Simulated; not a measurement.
# C₂H₉BSSi: single points with varied inputs

Aim: run C₂H₉BSSi under a spread of inputs, and see what each costs and gives.

Program: an electronic-structure code, Gaussian basis. Level of theory: the settings change from run to run. These are calculated values, not measurements.

## Step 1: The geometry

The structure was relaxed beforehand with PBE0-D4 in a triple-zeta def2 set.

SMILES `BCS[SiH2]C`, 14 atoms, charge 0, spin multiplicity 1.

Atoms are counted from 1 here; the program's logs count them from 0.

Bond lengths: B1–C2 1.552 Å, B1–H6 1.195 Å, B1–H7 1.198 Å, C2–S3 1.818 Å, C2–H8 1.098 Å, C2–H9 1.100 Å, S3–Si4 2.131 Å, Si4–C5 1.868 Å, Si4–H10 1.491 Å, Si4–H11 1.486 Å, C5–H12 1.092 Å, C5–H13 1.092 Å, C5–H14 1.094 Å. Angles: C2–B1–H6 122.6°, C2–B1–H7 117.7°, H6–B1–H7 119.6°, B1–C2–S3 114.9°, B1–C2–H8 109.0°, B1–C2–H9 106.0°, S3–C2–H8 110.7°, S3–C2–H9 110.8°, H8–C2–H9 104.8°, C2–S3–Si4 100.1°, S3–Si4–C5 113.1°, S3–Si4–H10 109.1°, S3–Si4–H11 105.1°, C5–Si4–H10 109.1°, C5–Si4–H11 110.9°, H10–Si4–H11 109.4°, Si4–C5–H12 111.3°, Si4–C5–H13 110.7° and more.

## Step 2: CAM-B3LYP/6-31G

Set apart from the defaults: coordinates scaled by 1.25, D4 dispersion.

File in.yaml:

```yaml
crystal:
  periodic: [false, false, false]
  atoms:
    - {symbol: B, position_ang: [-0.701393, 2.835215, 2.250427]}
    - {symbol: C, position_ang: [-0.607864, 1.412535, 0.934060]}
    - {symbol: S, position_ang: [-0.093281, -0.635708, 1.772851]}
    - {symbol: Si, position_ang: [-0.242860, -2.099394, -0.447693]}
    - {symbol: C, position_ang: [1.382151, -1.536447, -2.027159]}
    - {symbol: H, position_ang: [-0.349457, 2.627974, 3.686881]}
    - {symbol: H, position_ang: [-1.121800, 4.192865, 1.779904]}
    - {symbol: H, position_ang: [-1.790093, 1.369446, 0.238594]}
    - {symbol: H, position_ang: [0.330013, 1.810631, 0.010395]}
    - {symbol: H, position_ang: [-1.931599, -1.885642, -1.206374]}
    - {symbol: H, position_ang: [-0.037014, -3.856773, 0.117922]}
    - {symbol: H, position_ang: [1.247651, -0.240438, -2.435874]}
    - {symbol: H, position_ang: [2.634229, -1.695390, -1.507835]}
    - {symbol: H, position_ang: [1.265067, -2.335373, -3.130096]}
basis:
  gaussian: {orbitals: 6-31G}
hamiltonian: {xc: {name: CAM-B3LYP}, dispersion: d4}
```

Started as:

```
dft run in.yaml --threads 4 --pin off --events-out ev --progress --plain --max-ram 10444MiB
```

Log:

```text
Functional definition: CAM-B3LYP
  name "CAM-B3LYP"
  cite "Yanai, Tew & Handy, Chem. Phys. Lett. 393, 51 (2004) doi:10.1016/j.cplett.2004.06.011"
  cite "Iikura, Tsuneda, Yanai & Hirao, J. Chem. Phys. 115, 3540 (2001) doi:10.1063/1.1383587"
  cite "Becke, Phys. Rev. A 38, 3098 (1988) doi:10.1103/PhysRevA.38.3098"
  cite "Lee, Yang & Parr, Phys. Rev. B 37, 785 (1988) doi:10.1103/PhysRevB.37.785"
  cite "Vosko, Wilk & Nusair, Can. J. Phys. 58, 1200 (1980) doi:10.1139/p80-159"
  parameter alpha = 0.19
  parameter beta = 0.46
  parameter omega = 0.33/bohr
  parameter ac = 0.81
  # Exact exchange under (alpha + beta erf(omega r))/r, Becke's under what is left of 1/r.
  exchange = (1 - alpha - beta)*b88_x + beta*b88_x_sr(omega) + alpha*exact_x + beta*exact_x_lr(omega)
  correlation = (1 - ac)*vwn5_c + ac*lyp_c
948 factors; integrals over basis functions are off by at most 3.0e-4 eV
410 factors; integrals over basis functions are off by at most 1.1e-5 eV
mean field evaluation 1: about -21592.1694 eV, gradient 2.5e1 eV
mean field evaluation 2: about -21591.5285 eV, gradient 3.0e1 eV
mean field evaluation 4: about -21594.4964 eV, gradient 1.3e0 eV
mean field evaluation 8: about -21594.5855 eV, gradient 8.3e-2 eV
mean field evaluation 16: about -21594.5855 eV, gradient 7.7e-5 eV
mean field -21594.58554878 eV, -793.5863815818 hartree, gradient 7.8e-5 eV, S^2 0.000000; 0 other end points of the search recorded, 0 dependent functions left out
reference -21594.58571334 eV, -793.5863876294 hartree; 28, 28 occupied and 43, 43 virtual orbitals, 948 factors
Total energy: -21594.88847231 eV, -793.5975138163 hartree
```

Run time: 1.1 s. Hardware: 4 threads of Intel Xeon Platinum 8375C at 2.90GHz, shared host.

## Step 3: B2PLYP/def2-SVP

This run has unrestricted orbitals.

File in.yaml:

```yaml
crystal:
  periodic: [false, false, false]
  atoms:
    - {symbol: B, position_ang: [-0.561114, 2.268172, 1.800342]}
    - {symbol: C, position_ang: [-0.486291, 1.130028, 0.747248]}
    - {symbol: S, position_ang: [-0.074625, -0.508567, 1.418280]}
    - {symbol: Si, position_ang: [-0.194288, -1.679515, -0.358155]}
    - {symbol: C, position_ang: [1.105721, -1.229157, -1.621728]}
    - {symbol: H, position_ang: [-0.279565, 2.102379, 2.949504]}
    - {symbol: H, position_ang: [-0.897440, 3.354292, 1.423923]}
    - {symbol: H, position_ang: [-1.432075, 1.095557, 0.190875]}
    - {symbol: H, position_ang: [0.264010, 1.448505, 0.008316]}
    - {symbol: H, position_ang: [-1.545279, -1.508513, -0.965099]}
    - {symbol: H, position_ang: [-0.029611, -3.085419, 0.094338]}
    - {symbol: H, position_ang: [0.998121, -0.192351, -1.948700]}
    - {symbol: H, position_ang: [2.107384, -1.356312, -1.206268]}
    - {symbol: H, position_ang: [1.012054, -1.868298, -2.504077]}
basis:
  gaussian: {orbitals: def2-SVP}
magnetization: {spin_polarized: true, initial_magnetization: 0}
hamiltonian: {xc: {name: B2PLYP}}
```

Launched as before.

Log (excerpt; [...] marks lines left out):

```text
Functional definition: B2PLYP
  name "B2PLYP"
  cite "Grimme, J. Chem. Phys. 124, 034108 (2006) doi:10.1063/1.2148954"
  cite "Becke, Phys. Rev. A 38, 3098 (1988) doi:10.1103/PhysRevA.38.3098"
  cite "Lee, Yang & Parr, Phys. Rev. B 37, 785 (1988) doi:10.1103/PhysRevB.37.785"
[...]
1228 factors; integrals over basis functions are off by at most 1.5e-3 eV
[...]
mean field -21585.70034823 eV, -793.2598564843 hartree, gradient 8.2e-6 eV, S^2 0.000000; 0 other end points of the search recorded, 0 dependent functions left out
13 core orbitals not correlated: weight in the atoms' cores, before any rotation towards them, 1.000 or more for the frozen orbitals, at most 0.000 for the correlated occupied ones
reference -21585.70054091 eV, -793.2598635652 hartree; 15, 15 occupied and 95, 95 virtual orbitals, 1228 factors
second order -20.06517620 eV of doubles, -0.00000000 eV of singles
Total energy: -21591.11813849 eV, -793.4589566038 hartree
```

Wall time 2.7 s (4 threads of Intel Xeon Platinum 8375C at 2.90GHz, shared host); peak memory 0.38 GiB.

⟨S²⟩ 0.000.

## Step 4: r2SCAN0/def2-TZVPD

This run has D3(BJ) dispersion, high accuracy.

Edit in.yaml of step 3 so:

```diff
@@ -18,4 +18,5 @@
 basis:
-  gaussian: {orbitals: def2-SVP}
-magnetization: {spin_polarized: true, initial_magnetization: 0}
-hamiltonian: {xc: {name: B2PLYP}}
+  gaussian: {orbitals: def2-TZVPD}
+hamiltonian: {xc: {name: r2SCAN0}, dispersion: d3bj}
+accuracy: high
+output: {forces: true}
```

Launched as before.

Log (excerpt; [...] marks lines left out):

```text
Warning: the engine holds no damping parameters fitted to this dispersion correction and functional, so the run takes those fitted to r2scan0 beside the three-body term, which d3bj leaves out (hamiltonian.dispersion, under Limitations)
Functional definition: r2SCAN0
  name "r2SCAN0"
  cite "Bursch, Neugebauer, Ehlert & Grimme, J. Chem. Phys. 156, 134105 (2022) doi:10.1063/5.0086040"
  cite "Furness, Kaplan, Ning, Perdew & Sun, J. Phys. Chem. Lett. 11, 8208 (2020) doi:10.1021/acs.jpclett.0c02405"
  cite "Furness, Kaplan, Ning, Perdew & Sun, J. Phys. Chem. Lett. 11, 9248 (2020) doi:10.1021/acs.jpclett.0c03077"
  parent r2scan
[...]
4739 factors; integrals over basis functions are off by at most 4.6e-9 eV
[...]
mean field -21608.25926100 eV, -794.0888812375 hartree, gradient 7.1e-9 eV, S^2 0.000000; 0 other end points of the search recorded, 0 dependent functions left out
[...]
reference -21608.25926249 eV, -794.0888812922 hartree; 28, 28 occupied and 253, 253 virtual orbitals, 4739 factors
[...]
Atom 3 at    -0.194288    -1.679515    -0.358155 Å, force    -0.007649    -0.045156    -0.021589 eV/Å
Atom 4 at     1.105721    -1.229157    -1.621728 Å, force     0.019648     0.010283    -0.014955 eV/Å
Atom 5 at    -0.279565     2.102379     2.949504 Å, force    -0.027209     0.009253    -0.115024 eV/Å
Atom 6 at    -0.897440     3.354292     1.423923 Å, force     0.032149    -0.109219     0.028808 eV/Å
Atom 7 at    -1.432075     1.095557     0.190875 Å, force     0.129588    -0.006190     0.078540 eV/Å
Atom 8 at     0.264010     1.448505     0.008316 Å, force    -0.094651    -0.053671     0.099679 eV/Å
Atom 9 at    -1.545279    -1.508513    -0.965099 Å, force     0.110840    -0.007411     0.052158 eV/Å
Atom 10 at    -0.029611    -3.085419     0.094338 Å, force    -0.012515     0.116946    -0.041667 eV/Å
Atom 11 at     0.998121    -0.192351    -1.948700 Å, force     0.018893    -0.143618     0.041901 eV/Å
Atom 12 at     2.107384    -1.356312    -1.206268 Å, force    -0.137756     0.019689    -0.062774 eV/Å
Atom 13 at     1.012054    -1.868298    -2.504077 Å, force     0.013958     0.091622     0.121939 eV/Å
Dipole moment:     0.043857     0.178438    -0.392357 e Å
```

Run time: 40 s. Hardware: 4 threads of Intel Xeon Platinum 8375C at 2.90GHz, shared host; peak memory 2.6 GiB.

Largest force 0.153 eV/Å, dipole 2.08 D.

## Step 5: PBE-QIDH/pcseg-2

This run has unrestricted orbitals, atoms shaken by 0.15 Å.

File in.yaml:

```yaml
crystal:
  periodic: [false, false, false]
  atoms:
    - {symbol: B, position_ang: [-0.601346, 2.090000, 1.614554]}
    - {symbol: C, position_ang: [-0.501803, 1.132192, 0.746192]}
    - {symbol: S, position_ang: [-0.218819, -0.356043, 1.256928]}
    - {symbol: Si, position_ang: [-0.008508, -1.760142, -0.455221]}
    - {symbol: C, position_ang: [1.322638, -1.071090, -1.550368]}
    - {symbol: H, position_ang: [-0.256811, 2.210438, 2.590590]}
    - {symbol: H, position_ang: [-0.978928, 3.414653, 1.818659]}
    - {symbol: H, position_ang: [-1.572506, 1.309536, 0.092296]}
    - {symbol: H, position_ang: [0.153742, 1.200589, -0.193768]}
    - {symbol: H, position_ang: [-1.348464, -1.612882, -1.060409]}
    - {symbol: H, position_ang: [-0.071088, -3.001709, 0.088243]}
    - {symbol: H, position_ang: [1.233416, -0.164669, -2.022937]}
    - {symbol: H, position_ang: [2.034592, -1.352926, -1.355074]}
    - {symbol: H, position_ang: [0.954679, -1.821282, -2.401912]}
basis:
  gaussian: {orbitals: pcseg-2}
magnetization: {spin_polarized: true, initial_magnetization: 0}
hamiltonian: {xc: {name: PBE-QIDH}}
```

Same command.

Log (excerpt; [...] marks lines left out):

```text
Functional definition: PBE-QIDH
  name "PBE-QIDH"
  cite "Brémond, Sancho-García, Pérez-Jiménez & Adamo, J. Chem. Phys. 141, 031101 (2014) doi:10.1063/1.4890314"
  cite "Perdew, Burke & Ernzerhof, Phys. Rev. Lett. 77, 3865 (1996) doi:10.1103/PhysRevLett.77.3865"
[...]
1651 factors; integrals over basis functions are off by at most 1.3e-3 eV
[...]
mean field -21580.21536784 eV, -793.0582871729 hartree, gradient 4.3e-6 eV, S^2 0.000000; 0 other end points of the search recorded, 0 dependent functions left out
13 core orbitals not correlated: weight in the atoms' cores, before any rotation towards them, 1.000 or more for the frozen orbitals, at most 0.000 for the correlated occupied ones
reference -21580.21538772 eV, -793.0582879034 hartree; 15, 15 occupied and 256, 256 virtual orbitals, 1651 factors
second order -23.23597845 eV of doubles, -0.00000000 eV of singles
Total energy: -21587.96071387 eV, -793.3429233894 hartree
```

Wall time 13 s (4 threads of Intel Xeon Platinum 8375C at 2.90GHz, shared host); peak memory 0.98 GiB.

⟨S²⟩ 0.000.

## Step 6: wPBEh/aug-pcseg-2

Options: charge +1, multiplicity 2.

File in.yaml:

```yaml
crystal:
  periodic: [false, false, false]
  atoms:
    - {symbol: B, position_ang: [-0.561114, 2.268172, 1.800342]}
    - {symbol: C, position_ang: [-0.486291, 1.130028, 0.747248]}
    - {symbol: S, position_ang: [-0.074625, -0.508567, 1.418280]}
    - {symbol: Si, position_ang: [-0.194288, -1.679515, -0.358155]}
    - {symbol: C, position_ang: [1.105721, -1.229157, -1.621728]}
    - {symbol: H, position_ang: [-0.279565, 2.102379, 2.949504]}
    - {symbol: H, position_ang: [-0.897440, 3.354292, 1.423923]}
    - {symbol: H, position_ang: [-1.432075, 1.095557, 0.190875]}
    - {symbol: H, position_ang: [0.264010, 1.448505, 0.008316]}
    - {symbol: H, position_ang: [-1.545279, -1.508513, -0.965099]}
    - {symbol: H, position_ang: [-0.029611, -3.085419, 0.094338]}
    - {symbol: H, position_ang: [0.998121, -0.192351, -1.948700]}
    - {symbol: H, position_ang: [2.107384, -1.356312, -1.206268]}
    - {symbol: H, position_ang: [1.012054, -1.868298, -2.504077]}
basis:
  gaussian: {orbitals: aug-pcseg-2}
total_charge: 1
magnetization: {spin_polarized: true, initial_magnetization: 1}
hamiltonian: {xc: {name: wPBEh}}
output: {forces: true}
```

Launched as before.

Log (excerpt; [...] marks lines left out):

```text
Functional definition: wPBEh
  name "wPBEh"
  cite "Heyd, Scuseria & Ernzerhof, J. Chem. Phys. 118, 8207 (2003) doi:10.1063/1.1564060"
  cite "Krukau, Vydrov, Izmaylov & Scuseria, J. Chem. Phys. 125, 224106 (2006) doi:10.1063/1.2404663"
  cite "Heyd & Scuseria, J. Chem. Phys. 120, 7274 (2004) doi:10.1063/1.1668634"
  cite "Ernzerhof & Perdew, J. Chem. Phys. 109, 3313 (1998) doi:10.1063/1.476928"
  cite "Perdew, Burke & Ernzerhof, Phys. Rev. Lett. 77, 3865 (1996) doi:10.1103/PhysRevLett.77.3865"
  parent pbe
[...]
1832 factors; their error is unknown
230 factors; integrals over basis functions are off by at most 2.3e-6 eV
[...]
mean field -21593.83076303 eV, -793.5586437172 hartree, gradient 2.6e-5 eV, S^2 0.756105; 0 other end points of the search recorded, 0 dependent functions left out
[...]
Atom 4 at     1.105721    -1.229157    -1.621728 Å, force     0.394686     0.598621     0.237873 eV/Å
Atom 5 at    -0.279565     2.102379     2.949504 Å, force    -0.027665    -0.060848    -0.142674 eV/Å
Atom 6 at    -0.897440     3.354292     1.423923 Å, force     0.050927    -0.255527    -0.057502 eV/Å
Atom 7 at    -1.432075     1.095557     0.190875 Å, force     0.061849    -0.302940    -0.090131 eV/Å
Atom 8 at     0.264010     1.448505     0.008316 Å, force     0.091213    -0.291432    -0.065882 eV/Å
Atom 9 at    -1.545279    -1.508513    -0.965099 Å, force    -0.035063     0.292009     0.371833 eV/Å
Atom 10 at    -0.029611    -3.085419     0.094338 Å, force    -0.013875     0.236452     0.206070 eV/Å
Atom 11 at     0.998121    -0.192351    -1.948700 Å, force     0.000552    -0.049357    -0.020023 eV/Å
Atom 12 at     2.107384    -1.356312    -1.206268 Å, force    -0.022014    -0.034379    -0.049195 eV/Å
Atom 13 at     1.012054    -1.868298    -2.504077 Å, force    -0.212671    -0.119261     0.191859 eV/Å
Dipole moment:    -0.015463     0.163925    -0.136893 e Å
```

Wall time 29 s (4 threads of Intel Xeon Platinum 8375C at 2.90GHz, shared host); peak memory 2.8 GiB.

Largest force 2.458 eV/Å, ⟨S²⟩ 0.756.

(Continued in part 2 of 2.)
